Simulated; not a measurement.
**Molecular dynamics of LiAlH4**

input.yaml

```yaml
accuracy: low
crystal:
  lattice:
    - [0.058295, 5.21327, 3.247451]
    - [0.058295, -5.21327, 3.247451]
    - [6.400542, 0.0, 0.0]
  atoms:
    - { symbol: Li, position: [0.263653, 0.986347, 0.375] }
    - { symbol: Li, position: [0.236347, 0.513653, 0.125] }
    - { symbol: Al, position: [0.748495, 0.501505, 0.375] }
    - { symbol: Al, position: [0.751505, 0.998495, 0.125] }
    - { symbol: H, position: [0.1199825, 0.7052155, 0.9160825] }
    - { symbol: H, position: [0.3800175, 0.7947845, 0.5839175] }
    - { symbol: H, position: [0.4552155, 0.8699825, 0.1660825] }
    - { symbol: H, position: [0.0447845, 0.6300175, 0.3339175] }
    - { symbol: H, position: [0.2960165, 0.3860035, 0.4053005] }
    - { symbol: H, position: [0.2039835, 0.1139965, 0.0946995] }
    - { symbol: H, position: [0.1360035, 0.0460165, 0.6553005] }
    - { symbol: H, position: [0.3639965, 0.4539835, 0.8446995] }
    - { symbol: Li, position: [0.763653, 0.486347, 0.875] }
    - { symbol: Li, position: [0.736347, 0.013653, 0.625] }
    - { symbol: Al, position: [0.248495, 0.001505, 0.875] }
    - { symbol: Al, position: [0.251505, 0.498495, 0.625] }
    - { symbol: H, position: [0.6199825, 0.2052155, 0.4160825] }
    - { symbol: H, position: [0.8800175, 0.2947845, 0.0839175] }
    - { symbol: H, position: [0.9552155, 0.3699825, 0.6660825] }
    - { symbol: H, position: [0.5447845, 0.1300175, 0.8339175] }
    - { symbol: H, position: [0.7960165, 0.8860035, 0.9053005] }
    - { symbol: H, position: [0.7039835, 0.6139965, 0.5946995] }
    - { symbol: H, position: [0.6360035, 0.5460165, 0.1553005] }
    - { symbol: H, position: [0.8639965, 0.9539835, 0.3446995] }
basis:
  ecutwfc: 420.0
kpoints:
  mp_grid: { grid: [2, 2, 2] }
hamiltonian:
  xc: pbe
scf:
  occupations: { method: fermi_dirac, width: 0.05 }
  lower_state_search: "off"
md:
  timestep: 0.75
  n_steps: 190
  ensemble: npt_langevin
  temperature: 1200.0
  initial_velocities: maxwell_boltzmann
  seed: 542838
  friction: 0.02
  pressure: 20.0
  fix_cell: []
```

Launched with:

```bash
$ dft run input.yaml --threads 1 --pin off --max-ram 3072MiB --backend cpu --events-out ev --progress --plain --runs-dir out
```

It starts from an unrelaxed structure (largest force component 0.06 eV/Å).

Output, in part (step lines):

```
md step     0: t =     0.00 fs  T =  1150.0 K  F+E_penalty+E_count = -3225.88955829 eV  E_kin = 3.567576 eV  conserved = -3195.82494029 eV  P_inst = 1.8403 GPa  V = 216.7203 Å³  selection 1  (6 SCF iters)
md step     1: t =     0.75 fs  T =  1121.6 K  F+E_penalty+E_count = -3225.85854398 eV  E_kin = 3.479342 eV  conserved = -3195.82424725 eV  P_inst = 1.6527 GPa  V = 216.6940 Å³  selection 1  (6 SCF iters)
md step     2: t =     1.50 fs  T =  1124.9 K  F+E_penalty+E_count = -3225.76361929 eV  E_kin = 3.489644 eV  conserved = -3195.82438436 eV  P_inst = 1.6042 GPa  V = 216.6040 Å³  selection 1  (6 SCF iters)
md step     3: t =     2.25 fs  T =  1110.9 K  F+E_penalty+E_count = -3225.61034373 eV  E_kin = 3.446425 eV  conserved = -3195.82383773 eV  P_inst = 1.5695 GPa  V = 216.4698 Å³  selection 1  (6 SCF iters)
md step     4: t =     3.00 fs  T =  1086.0 K  F+E_penalty+E_count = -3225.41654806 eV  E_kin = 3.369176 eV  conserved = -3195.82251523 eV  P_inst = 1.5284 GPa  V = 216.3029 Å³  selection 1  (6 SCF iters)
md step     5: t =     3.75 fs  T =  1035.6 K  F+E_penalty+E_count = -3225.19854518 eV  E_kin = 3.212529 eV  conserved = -3195.82187737 eV  P_inst = 1.4946 GPa  V = 216.1036 Å³  selection 1  (5 SCF iters)
md step     6: t =     4.50 fs  T =   953.1 K  F+E_penalty+E_count = -3224.97563431 eV  E_kin = 2.956871 eV  conserved = -3195.82027575 eV  P_inst = 1.4408 GPa  V = 215.9036 Å³  selection 1  (5 SCF iters)
md step     7: t =     5.25 fs  T =   887.0 K  F+E_penalty+E_count = -3224.76761724 eV  E_kin = 2.751691 eV  conserved = -3195.81985656 eV  P_inst = 1.3391 GPa  V = 215.6692 Å³  selection 1  (5 SCF iters)
[... lines left out ...]
```

The steps, from the saved trajectory:

```tsv
time (fs)	T (K)	potential energy less start (eV)	conserved less start (meV/atom)	P (GPa)	volume (Å³)
0.0	1150	0.000	0.00	1.8	216.7
4.5	953	0.914	0.19	1.4	215.9
9.0	685	1.657	0.15	1.2	213.7
13.5	827	2.030	-0.01	3.4	210.2
18.0	1098	2.170	-0.08	4.9	205.6
22.5	808	3.039	0.06	5.1	200.8
27.0	808	3.725	0.08	6.7	195.2
31.5	953	3.626	-0.08	9.4	189.2
36.0	1335	3.926	-0.20	12.6	183.3
40.5	1158	5.097	0.01	13.2	177.9
45.0	1421	5.356	-0.17	14.8	173.0
49.5	1428	5.647	-0.25	17.0	168.3
54.0	937	7.322	-0.06	18.8	163.9
58.5	781	7.949	0.00	17.9	160.3
63.0	996	7.853	-0.21	20.5	157.0
67.5	1286	7.539	-0.34	22.7	154.5
72.0	1413	7.471	-0.12	24.4	152.1
76.5	1434	7.374	-0.09	24.5	150.2
81.0	1558	7.408	-0.30	25.8	149.2
85.5	1529	7.518	-0.19	28.4	148.8
90.0	1810	6.803	-0.54	27.5	148.8
94.5	1495	6.969	-0.27	25.0	148.9
99.0	1362	7.656	-0.10	23.0	149.3
103.5	1483	7.053	-0.76	24.9	149.6
108.0	1204	7.872	-0.38	27.5	150.3
112.5	1063	7.848	-0.30	23.6	151.2
117.0	1096	7.810	-0.42	21.8	152.3
121.5	1148	7.234	-0.37	21.9	154.0
126.0	1295	6.623	-0.59	22.4	155.7
130.5	1131	6.429	-0.40	19.8	157.6
135.0	1302	5.773	-0.28	15.8	159.6
139.5	1135	6.070	-0.20	17.7	161.5
```

All steps were run. The conserved energy stayed within 0.76 meV per atom of its start (net change -0.42 meV per atom), so the integration is sound. The mean temperature of the second half is 11 % above the set value. A run of 0.14 ps of so small a system gives no equilibrium averages. Limits of this set-up: coarse k mesh, low accuracy level. The cell's volume went from 217 to 163 Å³.

Mean squared displacements from the first frame to the last, about the centre of mass, the cell's change included: Li 0.37 Å², Al 0.19 Å², H 1.50 Å².

Last frame:

```xyz
24
Lattice="0.0752 4.9038 3.0568 -0.0038 -4.6705 2.6837 5.9230 0.0485 -0.0359" Properties=species:S:1:pos:R:3
Li 2.519 -4.042 3.348
Li 0.240 -2.005 1.722
Al 2.705 0.989 3.447
Al 1.193 -1.156 4.736
H 6.662 -3.555 1.817
H 4.168 -2.122 3.134
H 1.516 -2.022 3.447
H 2.451 -2.925 1.642
H 2.288 -1.016 1.617
H 1.065 -0.586 0.605
H 4.022 0.261 0.159
H 5.131 -0.284 2.030
Li 5.403 0.575 3.208
Li 4.331 2.823 1.987
Al 5.517 0.541 0.107
Al 3.742 -1.305 1.835
H 2.882 3.887 2.560
H 0.668 2.034 2.804
H 4.371 2.656 3.730
H 5.871 1.443 1.326
H 5.498 -0.504 4.611
H 3.717 -0.152 3.904
H 3.631 1.332 2.035
H 1.386 0.381 3.224
```

Run time: 8.1 min on 1 thread of Arm Neoverse V1 (shared host), peak memory 0.48 GiB.
